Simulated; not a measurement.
# InWS4: from a guess to a relaxed structure, part 2 of 3

Aim: relax a trial structure of InWS4 and see where it ends.

DFT PBE, scalar-relativistic, plane waves, PAW.

## Step 4: Relaxation on the finer mesh

The end of the coarse run is made exact in the group found at a tolerance of 0.06 Å and reduced to its primitive cell.

input.yaml reads:

```yaml
crystal:
  lattice:
    - [0.0, 3.7672412446, 3.7672412446]
    - [3.7672412446, 0.0, 3.7672412446]
    - [3.7672412446, 3.7672412446, 0.0]
  atoms:
    - { symbol: In, position: [0.75, 0.75, 0.75] }
    - { symbol: W, position: [0.0, 0.0, 0.0], spin: 1.89 }
    - { symbol: S, position: [0.3732186749, 0.3732186749, 0.8803439754] }
    - { symbol: S, position: [0.8803439754, 0.3732186749, 0.3732186749] }
    - { symbol: S, position: [0.3732186749, 0.8803439754, 0.3732186749] }
    - { symbol: S, position: [0.3732186749, 0.3732186749, 0.3732186749] }
basis:
  ecutwfc: 420
kpoints:
  mp_grid: { grid: [10, 10, 10] }
hamiltonian:
  xc: pbe
scf:
  occupations: { method: gaussian, width: 0.1 }
output:
  forces: true
  stress: true
  eigenvalues: true
  populations: true
  write_density: true
  write_potential: true
  elf: true
  volumetric_format: npy
magnetization:
  spin_polarized: true
relax:
  adjacent_minimum: "off"
  f_tol: 0.01
  max_steps: 80
  cell: { stress_tol: 0.05 }
```

Launch:

```sh
$ dft run input.yaml --threads 1 --pin off --max-ram 2560MiB --backend cpu --events-out ev --progress --plain --runs-dir out
```

Log:

```text
Warning: RAYON_NUM_THREADS=1 ignored (pool sized by the plan → 1); use --threads N
Engine: dft, x86_64-unknown-linux-gnu
Pseudopotentials: kind: paw
Pseudopotential: In, paw, valence charge 13, recommended cutoff 420 eV (normal), In.paw
Pseudopotential: W, paw, valence charge 14, recommended cutoff 420 eV (normal), W.paw
Pseudopotential: S, paw, valence charge 6, recommended cutoff 420 eV (normal), S.paw
Functional definition: PBE
  parameter kappa = 0.804
  parameter beta = 0.06672455060314922
  exchange = pbe_x(kappa = kappa, mu = beta*pi^2/3)
  correlation = pbe_c(beta = beta)
Crystal: 6 atoms, lattice volume = 106.930 Å³
Basis set: ecut = 420 eV, 2085 PW (Γ), exchange–correlation on 72×72×72 points (8 copies of the dense FFT grid, shifted against one another)
Bands: 33, of which v1, the nominal top of the filled ones, is band 26 counted from 1 (25 counted from 0)
Symmetry: 24 space group operations
Space group: F-43m (ITA 216), of the structure as read, at distance tolerance 4.7e-5 Å
Magnetic group: BNS 216.74 (UNI 1576), of the structure as read, at distance tolerance 4.7e-5 Å
k-points: 47 of 1000 (time reversal used)
Non-local potential: In, projectors of the file, l = 0: 2, l = 1: 2, l = 2: 2, l = 3: 2
Non-local potential: W, projectors of the file, l = 0: 3, l = 1: 2, l = 2: 2, l = 3: 1
Non-local potential: S, projectors of the file, l = 0: 2, l = 1: 2, l = 2: 2
PAW form: soft (Blöchl's): semilocal exchange-correlation on the pseudo side does not see the compensation charge
PAW one-centre angular grid: In, 590 points (default); XC on 64 Gauss nodes
PAW one-centre angular grid: W, 590 points (default); XC on 64 Gauss nodes
PAW one-centre angular grid: S, 110 points (default); XC on 64 Gauss nodes
Initial density: superposition of atomic densities (chi_scale 0.1, normalization cell, long waves kept (reshape's long-wave potential 0.01 eV rms))
Starting moments: Σ|m| = 1.89 μB on 1 of 6 sites
Initial wavefunctions: pseudopotential atomic-orbital guess
Functional: x = pbe(κ = 0.804, μ = 0.2195149727645171), c = pbe(β = 0.06672455060314922)
SCF iter   1: F=—  HF=-19583.718465 eV  |F-HF|=—  |Δ(HF+E_count)|=         —  Δρ=2.04e-2 (↑2.04e-2 ↓1.72e-2)  dr2=3.23e0  dr2_m=1.12e-2  M=1.954 μB ∫|m|=1.976 μB  β_m=0.30  ethr=3.10e-3  ⟨swp⟩=6.7  Hψ=13985  notcnv=0
Mixer restart at iter 1: flushing history
preconditioner: auto → Kerker (q_TF=auto, 2.412 Å⁻¹)  [metal: Δε(μ)=0.038 eV  Ē_g=9.787 eV  σ=0.100 eV  W_gap=0.21  n_scr=26 (ndim 8)  ℏωp=23.5 eV  f_vac=0.000  D(μ)=4.44/eV (n_scr^D=26)]
spin=Collinear: Kerker preconditioning applied to the charge; magnetization (m = ρ↑ − ρ↓) channel mixes plain (no charge-response kernel on spin).
SCF iter   2: F=—  HF=-19583.373766 eV  |F-HF|=—  |Δ(HF+E_count)|=   3.45e-1  Δρ=1.30e-2 (↑1.30e-2 ↓1.20e-2)  dr2=1.44e0  dr2_m=4.04e-3  M=1.941 μB ∫|m|=1.976 μB  β_m=0.58  ethr=3.10e-3  ⟨swp⟩=2.0  Hψ=4367  notcnv=0  defer=94
SCF iter   3: F=—  HF=-19582.980389 eV  |F-HF|=—  |Δ(HF+E_count)|=   3.93e-1  Δρ=3.77e-3 (↑3.77e-3 ↓3.22e-3)  dr2=9.70e-2  dr2_m=9.11e-4  M=1.922 μB ∫|m|=2.004 μB  β_m=0.79  ethr=2.83e-3  ⟨swp⟩=3.3  Hψ=5775  notcnv=0  defer=100
SCF iter   4: F=—  HF=-19583.082093 eV  |F-HF|=—  |Δ(HF+E_count)|=         —  Δρ=2.26e-3 (↑2.26e-3 ↓1.84e-3)  dr2=3.94e-3  dr2_m=3.63e-3  M=2.043 μB ∫|m|=2.159 μB  β_m=0.79  ethr=1.90e-4  ⟨swp⟩=2.0  Hψ=6726  notcnv=0  defer=109
Mixer restart at iter 4: flushing history
SCF iter   5: F=—  HF=-19583.081055 eV  |F-HF|=—  |Δ(HF+E_count)|=   1.04e-3  Δρ=1.29e-3 (↑1.29e-3 ↓1.28e-3)  dr2=5.94e-4  dr2_m=1.51e-3  M=2.087 μB ∫|m|=2.227 μB  β_m=0.89  ethr=7.73e-6  ⟨swp⟩=2.2  Hψ=4901  notcnv=0  defer=106
SCF iter   6: F=—  HF=-19583.081668 eV  |F-HF|=—  |Δ(HF+E_count)|=   6.14e-4  Δρ=6.76e-4 (↑5.43e-4 ↓6.76e-4)  dr2=1.98e-4  dr2_m=3.29e-4  M=2.136 μB ∫|m|=2.308 μB  β_m=0.95  ethr=1.16e-6  ⟨swp⟩=2.0  Hψ=5486  notcnv=0  defer=106
SCF iter   7: F=—  HF=-19583.081782 eV  |F-HF|=—  |Δ(HF+E_count)|=   1.13e-4  Δρ=3.61e-4 (↑3.61e-4 ↓2.85e-4)  dr2=4.04e-5  dr2_m=9.24e-5  M=2.156 μB ∫|m|=2.342 μB  β_m=0.97  ethr=3.88e-7  ⟨swp⟩=2.0  Hψ=5428  notcnv=0  defer=106
SCF iter   8: F=—  HF=-19583.081895 eV  |F-HF|=—  |Δ(HF+E_count)|=   1.13e-4  Δρ=1.35e-4 (↑1.35e-4 ↓6.40e-5)  dr2=3.57e-5  dr2_m=6.60e-6  M=2.177 μB ∫|m|=2.376 μB  β_m=0.99  ethr=7.92e-8  ⟨swp⟩=2.1  Hψ=5518  notcnv=0  defer=106
SCF iter   9: F=—  HF=-19583.081887 eV  |F-HF|=—  |Δ(HF+E_count)|=   7.87e-6  Δρ=6.52e-5 (↑6.52e-5 ↓3.49e-5)  dr2=2.70e-5  dr2_m=4.42e-7  M=2.184 μB ∫|m|=2.387 μB  β_m=0.99  ethr=6.99e-8  ⟨swp⟩=2.0  Hψ=4947  notcnv=0  defer=106
SCF iter  10: F=—  HF=-19583.081893 eV  |F-HF|=—  |Δ(HF+E_count)|=   6.40e-6  Δρ=2.42e-5 (↑2.42e-5 ↓1.73e-5)  dr2=4.57e-6  dr2_m=5.08e-8  M=2.183 μB ∫|m|=2.386 μB  β_m=1.00  ethr=5.29e-8  ⟨swp⟩=1.9  Hψ=3422  notcnv=0  defer=106
SCF iter  11: F=—  HF=-19583.081894 eV  |F-HF|=—  |Δ(HF+E_count)|=   3.54e-7  Δρ=7.42e-6 (↑7.42e-6 ↓2.93e-6)  dr2=2.79e-7  dr2_m=9.10e-9  M=2.183 μB ∫|m|=2.385 μB  β_m=1.00  ethr=8.97e-9  ⟨swp⟩=2.0  Hψ=3439  notcnv=0  defer=106
SCF iter  12: F=—  HF=-19583.081894 eV  |F-HF|=—  |Δ(HF+E_count)|=   2.05e-8  Δρ=3.98e-7 (↑3.98e-7 ↓2.41e-7)  dr2=7.87e-10  dr2_m=3.08e-11  M=2.183 μB ∫|m|=2.385 μB  β_m=1.00  ethr=5.46e-10  ⟨swp⟩=2.0  Hψ=3799  notcnv=0  defer=106
SCF iter  13: F=-19583.081894 eV  HF=-19583.081894 eV  |F-HF|=4.04e-10  |Δ(HF+E_count)|=  4.62e-10  Δρ=2.41e-7 (↑2.41e-7 ↓1.41e-7)  dr2=4.42e-10  dr2_m=4.64e-12  M=2.183 μB ∫|m|=2.385 μB  ethr=1.54e-12  ⟨swp⟩=10.4  Hψ=19385  notcnv=0
SCF 1 converged in 13 iterations: F = -19583.081894 eV  dr2 = 4.42e-10
relax step   1: F+E_penalty+E_count = -19583.08189359 eV  Δ(F+E_penalty+E_count) = +0.000e0 eV  max|allowed force component| = 3.927e-2 eV/Å  Δτ_max = 0.0000 Å  P = -0.898 GPa  Ω = 106.930 Å³  (13 SCF iters, dr2 threshold 1.00e-7 eV, accepted)
[... 16 lines left out ...]
relax step   2: F+E_penalty+E_count = -19583.08707262 eV  Δ(F+E_penalty+E_count) = -5.179e-3 eV  max|allowed force component| = 2.530e-2 eV/Å  Δτ_max = 0.0019 Å  P = -0.197 GPa  Ω = 105.627 Å³  energy of the carried Pulay correction = +2.013e-4 eV  (8 SCF iters, dr2 threshold 6.00e-7 eV, accepted)
[... 13 lines left out ...]
relax step   3: F+E_penalty+E_count = -19583.08767556 eV  Δ(F+E_penalty+E_count) = -6.029e-4 eV  max|allowed force component| = 3.746e-3 eV/Å  Δτ_max = 0.0035 Å  P = +0.025 GPa  Ω = 105.269 Å³  energy of the carried Pulay correction = +2.571e-4 eV  (8 SCF iters, dr2 threshold 9.68e-8 eV, accepted)
[... 12 lines left out ...]
relax step   4: F+E_penalty+E_count = -19583.08741661 eV  Δ(F+E_penalty+E_count) = +2.589e-4 eV  max|allowed force component| = 3.737e-3 eV/Å  Δτ_max = 0.0000 Å  P = +0.026 GPa  Ω = 105.269 Å³  stress off target by 2.61e-2 GPa  SCF on the basis re-selected at this cell (its energy is not comparable with the rows above)  (7 SCF iters)
basis re-selected at this cell: Δ(F+E_penalty+E_count) = +2.589e-4 eV, ΔP = +0.001 GPa vs the last step (what re-selecting the basis moved, of the pressure what is left beyond the Pulay correction that the steps carried, after the strain that the cell walked since its last selection, with what the two solves' SCF thresholds leave and, on support functions, any second-order correction that the steps lacked; it is no measure of the basis error at this ecutwfc). This SCF's stress stands 2.61e-2 GPa from its target on what of the cell is left free (relax.cell.stress_tol is 5.00e-2 GPa) and its largest allowed force component is 3.74e-3 eV/Å (relax.f_tol is 1.00e-2 eV/Å): within both
SCF converged after 7 iterations
Magnetization: 2.0492 μB (26.5246 up, 24.4754 down)
Absolute magnetization: 2.1932 μB (∫|ρ↑−ρ↓|, with the PAW one-centre terms)
Spin contamination: 0.1321 ħ² per cell (⟨S²⟩ above its minimum at these occupations)
Per-site moments (μB) at R_I (Å): [(-0.0041525891871951465, 1.283893014554707), (1.598126726399383, 1.2797917872026294), (0.018369920085550932, 1.0738768574036646), (0.0183699200855511, 1.0738768574036646), (0.018369920085551255, 1.0738768574036646), (0.018369920085551106, 1.0738768574036646)]
Free energy (F): -19583.087417 eV
Harris-Foulkes:  -19583.087417 eV  (|F-HF|=3.64e-12)
Internal energy: -19583.065763 eV  (E = F + TS)
E sigma→0 (E₀):  -19583.076590 eV
Entropy (-TS):   -0.021654 eV (-3.609 meV/atom)
Fermi energy:    11.962156 eV
--- Per-component energies (eV) ---
  E_band       = -115.471053
  E_kinetic    = 1108.911197
  E_local      = -2209.016140  (includes V_loc(G=0)·N_el)
  E_nonlocal   = 489.075503
  E_hartree    = 811.365166
  E_xc         = -865.657977
  E_vxc        = -681.463554  (∫ρ·V_xc dr)
  E_paw        = -15116.675164  (= ΣΔE_a)
  E_vpaw       = -445.708385  (= ΣTr[D̂ρ^β])
  E_aug_tail   = -0.000024  (compensation charges beyond the density's cutoff)
  E_ewald      = -3801.068324
  E_smearing   = -0.021654  (= −TS)
  E_closure    = 0.000000  (closes the sum)
  Σ components = -19583.087417   (vs F -19583.087417, Δ=0.00e0)
--- Forces (eV/Å), atoms counted from 1 ---
  atom   1  In     0.00000000    -0.00000000    -0.00000000
  atom   2  W     -0.00000000     0.00000000     0.00000000
  atom   3  S      0.00373658     0.00373658    -0.00373658
  atom   4  S     -0.00373658     0.00373658     0.00373658
  atom   5  S      0.00373658    -0.00373658     0.00373658
  atom   6  S     -0.00373658    -0.00373658    -0.00373658
  max |Σ_I F_I| component: 6.59e-17 eV/Å
--- Stress (GPa, compression-positive) ---
        0.026062       0.000000       0.000000
        0.000000       0.026062      -0.000000
        0.000000      -0.000000       0.026062
  P = ⅓ Tr σ = 0.0261 GPa (0.261 kbar)
--- Band table (eV; the first three rows and the last of 94) ---
  k-point 0 ↑: bands = ["-63.0324", "-27.3372", "-27.3372", "-27.3372", "-4.8818", "-2.4992", "-2.4992", "-2.4992", "-2.4683", "-2.4683", "-0.1985", "-0.1985", "-0.1985", "3.0954", "5.3086", "5.3086", "5.3086", "6.6828", "6.6828", "7.1507", "11.0686", "11.0686", "11.0686", "12.5793", "12.5793", "12.7301", "12.7301", "12.7301", "13.3444", "13.3444", "13.3444", "13.6554", "14.1171"]
[... 3 lines left out ...]
--- Relaxed structure (3 steps of the walk, 3 accepted, 1 SCFs on fresh bases) ---
  F+E_penalty+E_count = -19583.08741661 eV   max|allowed force component| = 3.737e-3 eV/Å   (the final SCF, on the basis selected at the relaxed cell)
  cell:  # Å, volume = 105.2688 Å³
    - [9.171669659212053e-34, 3.747628593373917, 3.747628593373917]
    - [3.747628593373917, 2.6495934571057068e-33, 3.747628593373917]
    - [3.747628593373917, 3.747628593373917, -8.050687811975031e-33]
  atoms:
    - { symbol: In, position: [0.75, 0.75, 0.75] }
    - { symbol: W, position: [-1.1593602913663623e-17, -1.1574416421443094e-17, -1.1574416421443092e-17] }
    - { symbol: S, position: [0.3728001782848652, 0.3728001782848652, 0.8815994651454041] }
    - { symbol: S, position: [0.8815994651454041, 0.3728001782848652, 0.3728001782848652] }
    - { symbol: S, position: [0.3728001782848652, 0.8815994651454041, 0.3728001782848652] }
    - { symbol: S, position: [0.3728001782848652, 0.3728001782848652, 0.3728001782848652] }
--- Löwdin populations: 6 sites ---
  site symbol       q [e]    m [muB]
     0     In     13.1154     0.0028
     1      W     13.4436     1.9177
     2      S      5.9886     0.0221
     3      S      5.9886     0.0221
     4      S      5.9886     0.0221
     5      S      5.9886     0.0221
  spilling = 0.009540 (of n_electrons = 51.000000)
```

It took 5.3 min on 1 thread of Intel Xeon at 2.50GHz (Skylake/Cascade Lake), shared host; peak memory 0.58 GiB.

The steps of the relaxation:

```csv
step,energy from step 1 (eV/cell),largest force component (eV/Å),pressure (GPa),volume (Å³)
1,0.0000,0.0393,-0.90,106.93
2,-0.0052,0.0253,-0.20,105.63
3,-0.0058,0.0037,0.03,105.27
4,-0.0055,0.0037,0.03,105.27
```

Step 1 is the start. Step 4 repeats the geometry before it on a plane-wave basis chosen anew for that cell, so its energy need not be comparable with the rows above.

Lengths and angles in the start's conventional setting:

|  | before | after | change |
| --- | --- | --- | --- |
| a (Å) | 7.534 | 7.495 | -0.5 % |
| b (Å) | 7.534 | 7.495 | -0.5 % |
| c (Å) | 7.534 | 7.495 | -0.5 % |
| volume (Å³/atom) | 17.82 | 17.54 | -1.6 % |
| shortest distance (Å) | 2.626 | 2.603 | -0.9 % |
| space group (0.01 Å) | F-43m | F-43m | same |

Forces and stress were held to the start's 24 operations: a distortion of lower symmetry was not tested.

Site by site:

```
atom  moment in the atom's sphere (μB)  Löwdin electrons
 In1                              0.00             13.12
  W2                              1.60             13.44
  S3                              0.02              5.99
  S4                              0.02              5.99
  S5                              0.02              5.99
  S6                              0.02              5.99
```

The Löwdin counts miss 0.49 of the 51 electrons, which the atomic orbitals do not span, so they are no charges.

The maps below are laid out on this run's own conventional cell (a, b, c = 7.495, 7.495, 7.495 Å).

Density in a lattice plane of the grid's cell (edges 7.50 and 7.50 Å, at 0.127 of the third edge), which holds S.

Ten even steps from ' ' (0.11 e/Å³) to '@' (1.08 e/Å³):
```
==--..      --**@@@@@@**::..                ::--
....      ..++@@##--%%%%==..                ....
          ..++@@##--%%@@==..      ......        
    ........--**@@@@@@**::      ..--==--..      
  ::==++==--::--==++==::        ::==++==::      
::**@@@@@@**--........          ..--==--..      
==@@%%--##@@++..                  ......      ..
==%%%%--##@@++..      ........                ..
::**@@@@@@**--      ..--==--::                ..
..::--==--::      ..::++##++::..      ::--==--::
::..                ::--==--..      --**@@@@@@**
==..                ........      ..++@@##--%%%%
==..      ......                  ..++@@##--%%@@
::      ..--==--..          ........--**@@@@@@**
        ::==++==::        ::==++==--::--==++==::
        ..--==--..      ::**@@@@@@**--........  
          ......      ..==@@%%--##@@++..        
......                ..==%%%%--##@@++..      ..
==--::                ..::**@@@@@@**--      ..--
##++::..      ::--==--::..::--==--::      ..::++
```
Columns run along the first of these edges and rows up along the second, over one cell in 24 and 20 even steps from the bottom left corner. Atoms in the plane (fractional): S at (0.13, 0.63), S at (0.63, 0.13), S at (0.37, 0.87), S at (0.87, 0.37).

ELF in the same plane.

Ten even steps from ' ' (0.09) to '@' (0.85):
```
::::......--##@@@@%%@@@@++::..::::......::::::::
....    ..==@@@@==  ==@@%%--        ..::------::
....      --%%@@--  ==@@%%--      ......::----::
..::----::::++@@%%%%@@@@##::    ....::::::::::..
==##%%%%##++--++##%%%%##==........::::::........
##@@@@%%%%@@++::::----::....::::::::::....    ::
%%@@==  --@@%%--      ....::----::......      --
%%@@==  ==@@@@==..    ....::------::..        --
++@@@@%%@@@@##--......::::::::::::......::::..::
::==##%%%%##==........::--::........==##%%%%##==
++::..::::......::::::::::::......--##@@@@%%@@@@
%%--        ..::------::....    ..==@@@@==  ==@@
%%--      ......::----::....      --%%@@--  ==@@
##::    ....::::::::::....::----::::++@@%%%%@@@@
==........::::::........==##%%%%##++--++##%%%%##
....::::::::::....    ::##@@@@%%%%@@++::::----::
..::----::......      --%%@@==  --@@%%--      ..
..::------::..        --%%@@==  ==@@@@==..    ..
::::::::::......::::..::++@@@@%%@@@@##--......::
--::........==##%%%%##==::==##%%%%##==........::
```
Columns run along the first of these edges and rows up along the second, over one cell in 24 and 20 even steps from the bottom left corner. Atoms in the plane (fractional): S at (0.13, 0.63), S at (0.63, 0.13), S at (0.37, 0.87), S at (0.87, 0.37).

Both are smooth fields of the valence electrons: close to the nuclei they are not physical.

Spin density (up less down) in a lattice plane of the grid's cell (edges 7.50 and 7.50 Å, at 0.127 of the third edge), which holds S.

Ten even steps from ' ' (-0.01 e/Å³) to '@' (0.18 e/Å³):
```
##**==::..          ....                ..::==**
==--::..            ....                ..::--==
::....                                    ....::
..                                            ..
                                                
                        ....                    
                    ....::::....                
  ....            ..::--====--::..              
  ....          ..::==**##**==::..              
                ..--++%%@@%%++--..              
                ..::==**##**==::..          ....
                ..::--====--::..            ....
                  ....::::....                  
                      ....                      
                                                
....                                            
::::....                                    ....
====--::..                ....            ..::--
##**==::..                ....          ..::==**
@@%%++--..                              ..--++%%
```
Columns run along the first of these edges and rows up along the second, over one cell in 24 and 20 even steps from the bottom left corner. Atoms in the plane (fractional): S at (0.13, 0.63), S at (0.63, 0.13), S at (0.37, 0.87), S at (0.87, 0.37).

Maxima of ELF outside the ion cores: 0.87 beside S, off the lines to its neighbours, 0.8 Å from S.

(Continued in part 3 of 3.)
